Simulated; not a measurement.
## Molecular dynamics of Rb$_{2}$P$_{4}$H$_{5}$O$_{12}$

Input:

```yaml
accuracy: low
crystal:
  lattice:
    - [7.471366, 0.0, 0.0]
    - [3.51495, 6.838993, 0.0]
    - [3.555144, -1.533428, 7.014224]
  atoms:
    - { symbol: Rb, position: [0.46982355, 0.19127028, 0.23023918] }
    - { symbol: Rb, position: [0.52509347, 0.80962637, 0.77472735] }
    - { symbol: H, position: [0.99186696, 0.15262976, 0.17459302] }
    - { symbol: H, position: [0.02420006, 0.83343153, 0.77171142] }
    - { symbol: H, position: [0.37982609, 0.72611024, 0.25245053] }
    - { symbol: H, position: [0.1270872, 0.28497229, 0.68193997] }
    - { symbol: H, position: [0.84773676, 0.72384036, 0.33496706] }
    - { symbol: P, position: [0.02244426, 0.93723484, 0.36941412] }
    - { symbol: P, position: [0.95839454, 0.08094655, 0.63810907] }
    - { symbol: P, position: [0.17223473, 0.46238727, 0.861699] }
    - { symbol: P, position: [0.83914499, 0.52388141, 0.13078942] }
    - { symbol: O, position: [0.83319341, 0.90731843, 0.38493001] }
    - { symbol: O, position: [0.17106067, 0.08621296, 0.61881254] }
    - { symbol: O, position: [0.11672261, 0.04465638, 0.20787982] }
    - { symbol: O, position: [0.87317472, 0.9573978, 0.78950201] }
    - { symbol: O, position: [0.22447895, 0.72595077, 0.30637772] }
    - { symbol: O, position: [0.76843874, 0.2882606, 0.69031501] }
    - { symbol: O, position: [0.35546414, 0.31131227, 0.89190423] }
    - { symbol: O, position: [0.63805695, 0.68317549, 0.10926461] }
    - { symbol: O, position: [0.1613182, 0.67060238, 0.86686724] }
    - { symbol: O, position: [0.85431668, 0.31768074, 0.13188164] }
    - { symbol: O, position: [0.16485805, 0.39875871, 0.68441155] }
    - { symbol: O, position: [0.87169507, 0.58393291, 0.30218833] }
basis:
  ecutwfc: 500.0
kpoints:
  mp_grid: { grid: [2, 1, 1] }
hamiltonian:
  xc: r2scan
scf:
  occupations: { method: fermi_dirac, width: 0.05 }
  lower_state_search: "off"
md:
  timestep: 0.5
  n_steps: 20
  ensemble: nve
  temperature: 1170.0
  initial_velocities: maxwell_boltzmann
  seed: 476677
```

Run as:

```bash
$ dft run input.yaml --threads 1 --pin off --max-ram 3072MiB --backend cpu --events-out ev --progress --plain --runs-dir out
```

It goes on from the last frame of an earlier run, with new velocities.

Output, in part (step lines):

```
md step     0: t =     0.00 fs  T =  1170.0 K  F+E_penalty+E_count = -16503.04390739 eV  E_kin = 3.327152 eV  conserved = -16499.71675502 eV  (22 SCF iters)
md step     1: t =     0.50 fs  T =  1128.6 K  F+E_penalty+E_count = -16502.92416060 eV  E_kin = 3.209456 eV  conserved = -16499.71470507 eV  (15 SCF iters)
md step     2: t =     1.00 fs  T =  1074.4 K  F+E_penalty+E_count = -16502.76837527 eV  E_kin = 3.055380 eV  conserved = -16499.71299534 eV  (15 SCF iters)
md step     3: t =     1.50 fs  T =  1015.7 K  F+E_penalty+E_count = -16502.60006776 eV  E_kin = 2.888255 eV  conserved = -16499.71181246 eV  (15 SCF iters)
md step     4: t =     2.00 fs  T =   958.3 K  F+E_penalty+E_count = -16502.43614928 eV  E_kin = 2.725092 eV  conserved = -16499.71105682 eV  (15 SCF iters)
md step     5: t =     2.50 fs  T =   906.2 K  F+E_penalty+E_count = -16502.28764618 eV  E_kin = 2.577042 eV  conserved = -16499.71060388 eV  (7 SCF iters)
md step     6: t =     3.00 fs  T =   861.9 K  F+E_penalty+E_count = -16502.16131793 eV  E_kin = 2.450981 eV  conserved = -16499.71033729 eV  (5 SCF iters)
md step     7: t =     3.50 fs  T =   826.8 K  F+E_penalty+E_count = -16502.06126077 eV  E_kin = 2.351089 eV  conserved = -16499.71017166 eV  (5 SCF iters)
md step     8: t =     4.00 fs  T =   801.8 K  F+E_penalty+E_count = -16501.99007921 eV  E_kin = 2.280005 eV  conserved = -16499.71007386 eV  (4 SCF iters)
md step     9: t =     4.50 fs  T =   787.4 K  F+E_penalty+E_count = -16501.94929420 eV  E_kin = 2.239230 eV  conserved = -16499.71006424 eV  (5 SCF iters)
md step    10: t =     5.00 fs  T =   783.8 K  F+E_penalty+E_count = -16501.93900551 eV  E_kin = 2.228823 eV  conserved = -16499.71018202 eV  (14 SCF iters)
md step    11: t =     5.50 fs  T =   790.1 K  F+E_penalty+E_count = -16501.95731115 eV  E_kin = 2.246881 eV  conserved = -16499.71043004 eV  (6 SCF iters)
md step    12: t =     6.00 fs  T =   805.1 K  F+E_penalty+E_count = -16502.00026927 eV  E_kin = 2.289526 eV  conserved = -16499.71074325 eV  (6 SCF iters)
md step    13: t =     6.50 fs  T =   827.0 K  F+E_penalty+E_count = -16502.06284631 eV  E_kin = 2.351828 eV  conserved = -16499.71101807 eV  (6 SCF iters)
md step    14: t =     7.00 fs  T =   854.3 K  F+E_penalty+E_count = -16502.14044010 eV  E_kin = 2.429254 eV  conserved = -16499.71118632 eV  (4 SCF iters)
md step    15: t =     7.50 fs  T =   885.7 K  F+E_penalty+E_count = -16502.22993178 eV  E_kin = 2.518660 eV  conserved = -16499.71127191 eV  (5 SCF iters)
md step    16: t =     8.00 fs  T =   920.6 K  F+E_penalty+E_count = -16502.32943686 eV  E_kin = 2.618049 eV  conserved = -16499.71138782 eV  (5 SCF iters)
md step    17: t =     8.50 fs  T =   958.3 K  F+E_penalty+E_count = -16502.43678853 eV  E_kin = 2.725101 eV  conserved = -16499.71168726 eV  (6 SCF iters)
md step    18: t =     9.00 fs  T =   997.0 K  F+E_penalty+E_count = -16502.54739798 eV  E_kin = 2.835057 eV  conserved = -16499.71234106 eV  (7 SCF iters)
md step    19: t =     9.50 fs  T =  1033.3 K  F+E_penalty+E_count = -16502.65201852 eV  E_kin = 2.938544 eV  conserved = -16499.71347500 eV  (6 SCF iters)
md step    20: t =    10.00 fs  T =  1062.2 K  F+E_penalty+E_count = -16502.73549500 eV  E_kin = 3.020516 eV  conserved = -16499.71497872 eV  (13 SCF iters)
```

The run went to its last step. The conserved energy stayed within 0.29 meV per atom of its start (net change 0.077 meV per atom), so the integration is sound. A run of 0.01 ps of so small a system gives no equilibrium averages. Limits of this set-up: coarse k mesh, odd electron count without spin, low accuracy level.

Mean squared displacements from the first frame to the last, about the centre of mass: Rb 0.00 Å², H 0.08 Å², P 0.00 Å², O 0.01 Å².

Last frame:

```xyz
23
Lattice="7.4714 0.0000 0.0000 3.5149 6.8390 0.0000 3.5551 -1.5334 7.0142" Properties=species:S:1:pos:R:3
Rb 5.017 0.981 1.586
Rb 9.497 4.360 5.432
H 8.674 0.840 1.257
H 5.557 4.446 5.761
H 6.383 4.557 1.731
H 4.578 0.795 4.631
H 10.171 4.263 2.148
P 4.713 5.803 2.516
P 9.719 -0.432 4.480
P 5.998 1.819 6.118
P 8.567 3.371 0.928
O 10.700 5.520 2.748
O 3.776 -0.421 4.279
O 1.813 0.037 1.461
O 12.645 5.367 5.543
O 5.392 4.510 2.103
O 9.307 0.968 4.867
O 7.008 0.702 6.250
O 7.559 4.453 0.897
O 6.561 3.305 6.106
O 7.934 2.021 1.014
O 5.098 1.838 4.795
O 9.681 3.367 2.050
```

Time of the run: 7.7 min on 1 thread of Arm Neoverse V2 (shared host), peak memory 1 GiB.
